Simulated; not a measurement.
## Molecular dynamics of K4Ti4F15

Input:

```yaml
accuracy: low
crystal:
  lattice:
    - [6.461108, -4.236255, 0.0]
    - [6.461108, 4.236255, 0.0]
    - [-2.497616, 0.0, 7.770554]
  atoms:
    - { symbol: K, position: [0.66604897, 0.65156593, 0.3164098] }
    - { symbol: K, position: [0.31912905, 0.34121954, 0.18177888] }
    - { symbol: Ti, position: [0.16113593, 0.82717919, -0.00798386] }
    - { symbol: Ti, position: [0.86558194, 0.17179994, 0.01316115] }
    - { symbol: F, position: [0.15578518, 0.55893327, 0.4188521] }
    - { symbol: F, position: [0.53246127, 0.25955582, 0.4546072] }
    - { symbol: F, position: [0.18534205, 0.84799589, 0.24472238] }
    - { symbol: F, position: [0.83823335, 0.21920682, 0.26221137] }
    - { symbol: F, position: [0.41792195, 0.81141164, 0.0341255] }
    - { symbol: F, position: [0.88787677, 0.39941493, 0.07595932] }
    - { symbol: F, position: [0.90072748, 0.89675875, 0.45532952] }
    - { symbol: K, position: [0.68908157, 0.6256843, 0.82252533] }
    - { symbol: K, position: [0.2746221, 0.34924244, 0.65997487] }
    - { symbol: Ti, position: [0.18529931, 0.80322379, 0.49902675] }
    - { symbol: Ti, position: [0.80898538, 0.2074986, 0.50710077] }
    - { symbol: F, position: [0.0972044, 0.07900424, 0.59106405] }
    - { symbol: F, position: [0.10091955, 0.58832114, 0.93901965] }
    - { symbol: F, position: [0.58935742, 0.24702414, 0.95943481] }
    - { symbol: F, position: [0.21417783, 0.77199569, 0.73701202] }
    - { symbol: F, position: [0.82315205, 0.18186203, 0.738429] }
    - { symbol: F, position: [0.46742322, 0.74235496, 0.55322311] }
    - { symbol: F, position: [0.8719104, 0.44048783, 0.56425648] }
    - { symbol: F, position: [0.86806582, 0.89595209, 0.93395418] }
basis:
  ecutwfc: 420.0
kpoints:
  mp_grid: { grid: [1, 1, 1] }
hamiltonian:
  xc: pbe
  dispersion: d3bj
scf:
  occupations: { method: fermi_dirac, width: 0.05 }
  lower_state_search: "off"
md:
  timestep: 3.0
  n_steps: 160
  ensemble: nvt_nose_hoover
  temperature: 650.0
  initial_velocities: maxwell_boltzmann
  seed: 763083
  nose_hoover: { tau: 200.0, chain_length: 5 }
```

Launched with:

```bash
$ dft run input.yaml --threads 1 --pin off --max-ram 3072MiB --backend cpu --events-out ev --progress --plain --runs-dir out
```

It goes on from the last frame of an earlier run, with new velocities.

Output, in part (step lines):

```
md step     0: t =     0.00 fs  T =   650.0 K  F+E_penalty+E_count = -28305.29417146 eV  E_kin = 1.848418 eV  conserved = -28303.44575347 eV  (15 SCF iters)
[... lines left out ...]
```

The steps, from the saved trajectory:

```json
{"time (fs)": "0.0", "T (K)": "650", "potential energy less start (eV)": "0.000", "conserved less start (meV/atom)": "0.00"}
{"time (fs)": "15.0", "T (K)": "558", "potential energy less start (eV)": "0.261", "conserved less start (meV/atom)": "0.03"}
{"time (fs)": "30.0", "T (K)": "570", "potential energy less start (eV)": "0.226", "conserved less start (meV/atom)": "-0.13"}
{"time (fs)": "45.0", "T (K)": "509", "potential energy less start (eV)": "0.410", "conserved less start (meV/atom)": "0.09"}
{"time (fs)": "60.0", "T (K)": "596", "potential energy less start (eV)": "0.170", "conserved less start (meV/atom)": "0.02"}
{"time (fs)": "75.0", "T (K)": "694", "potential energy less start (eV)": "-0.099", "conserved less start (meV/atom)": "-0.09"}
{"time (fs)": "90.0", "T (K)": "676", "potential energy less start (eV)": "-0.033", "conserved less start (meV/atom)": "0.04"}
{"time (fs)": "105.0", "T (K)": "678", "potential energy less start (eV)": "-0.032", "conserved less start (meV/atom)": "-0.14"}
{"time (fs)": "120.0", "T (K)": "446", "potential energy less start (eV)": "0.645", "conserved less start (meV/atom)": "0.19"}
{"time (fs)": "135.0", "T (K)": "545", "potential energy less start (eV)": "0.367", "conserved less start (meV/atom)": "-0.14"}
{"time (fs)": "150.0", "T (K)": "545", "potential energy less start (eV)": "0.392", "conserved less start (meV/atom)": "0.07"}
{"time (fs)": "165.0", "T (K)": "638", "potential energy less start (eV)": "0.150", "conserved less start (meV/atom)": "-0.03"}
{"time (fs)": "180.0", "T (K)": "617", "potential energy less start (eV)": "0.239", "conserved less start (meV/atom)": "0.15"}
{"time (fs)": "195.0", "T (K)": "806", "potential energy less start (eV)": "-0.270", "conserved less start (meV/atom)": "-0.17"}
{"time (fs)": "210.0", "T (K)": "640", "potential energy less start (eV)": "0.244", "conserved less start (meV/atom)": "0.14"}
{"time (fs)": "225.0", "T (K)": "601", "potential energy less start (eV)": "0.383", "conserved less start (meV/atom)": "0.06"}
{"time (fs)": "240.0", "T (K)": "609", "potential energy less start (eV)": "0.393", "conserved less start (meV/atom)": "0.00"}
{"time (fs)": "255.0", "T (K)": "595", "potential energy less start (eV)": "0.473", "conserved less start (meV/atom)": "0.09"}
{"time (fs)": "270.0", "T (K)": "638", "potential energy less start (eV)": "0.397", "conserved less start (meV/atom)": "0.03"}
{"time (fs)": "285.0", "T (K)": "587", "potential energy less start (eV)": "0.595", "conserved less start (meV/atom)": "-0.01"}
{"time (fs)": "300.0", "T (K)": "486", "potential energy less start (eV)": "0.940", "conserved less start (meV/atom)": "0.30"}
{"time (fs)": "315.0", "T (K)": "756", "potential energy less start (eV)": "0.232", "conserved less start (meV/atom)": "-0.12"}
{"time (fs)": "330.0", "T (K)": "666", "potential energy less start (eV)": "0.586", "conserved less start (meV/atom)": "0.16"}
{"time (fs)": "345.0", "T (K)": "678", "potential energy less start (eV)": "0.633", "conserved less start (meV/atom)": "0.19"}
{"time (fs)": "360.0", "T (K)": "869", "potential energy less start (eV)": "0.191", "conserved less start (meV/atom)": "-0.05"}
{"time (fs)": "375.0", "T (K)": "690", "potential energy less start (eV)": "0.806", "conserved less start (meV/atom)": "0.14"}
{"time (fs)": "390.0", "T (K)": "591", "potential energy less start (eV)": "1.165", "conserved less start (meV/atom)": "0.10"}
{"time (fs)": "405.0", "T (K)": "621", "potential energy less start (eV)": "1.155", "conserved less start (meV/atom)": "0.25"}
{"time (fs)": "420.0", "T (K)": "920", "potential energy less start (eV)": "0.388", "conserved less start (meV/atom)": "0.07"}
{"time (fs)": "435.0", "T (K)": "1054", "potential energy less start (eV)": "0.103", "conserved less start (meV/atom)": "0.11"}
{"time (fs)": "450.0", "T (K)": "959", "potential energy less start (eV)": "0.442", "conserved less start (meV/atom)": "0.21"}
{"time (fs)": "465.0", "T (K)": "814", "potential energy less start (eV)": "0.885", "conserved less start (meV/atom)": "0.02"}
{"time (fs)": "480.0", "T (K)": "548", "potential energy less start (eV)": "1.669", "conserved less start (meV/atom)": "0.43"}
```

All steps were run. The conserved energy stayed within 0.49 meV per atom of its start (net change 0.43 meV per atom), so the integration is sound. The mean temperature of the second half is 10 % above the set value. A run of 0.48 ps of so small a system gives no equilibrium averages. Limits of this set-up: coarse k mesh, odd electron count without spin, low accuracy level.

Mean squared displacements from the first frame to the last, about the centre of mass: K 0.36 Å², Ti 0.14 Å², F 0.49 Å².

Last frame:

```xyz
23
Lattice="6.4611 -4.2363 0.0000 6.4611 4.2363 0.0000 -2.4976 0.0000 7.7706" Properties=species:S:1:pos:R:3
K 8.189 -0.750 2.733
K 3.623 0.175 1.031
Ti 6.638 2.757 0.233
Ti 6.572 -2.880 0.082
F 3.711 1.715 3.577
F 3.091 -2.127 3.461
F 6.342 2.882 1.934
F 5.733 -2.241 1.800
F 8.479 2.185 0.471
F 7.996 -1.497 0.523
F 10.579 -0.167 2.628
K 6.602 -0.071 6.737
K 2.667 -0.104 4.901
Ti 5.114 3.016 3.895
Ti 4.848 -2.733 4.004
F 0.057 0.356 3.670
F 2.304 1.787 7.359
F 2.752 -1.493 7.068
F 4.567 2.648 5.862
F 4.582 -2.782 5.991
F 6.500 1.687 4.371
F 6.177 -1.691 4.625
F 9.297 -0.122 7.611
```

Time of the run: 9.4 min on 1 CPU thread of a shared host.
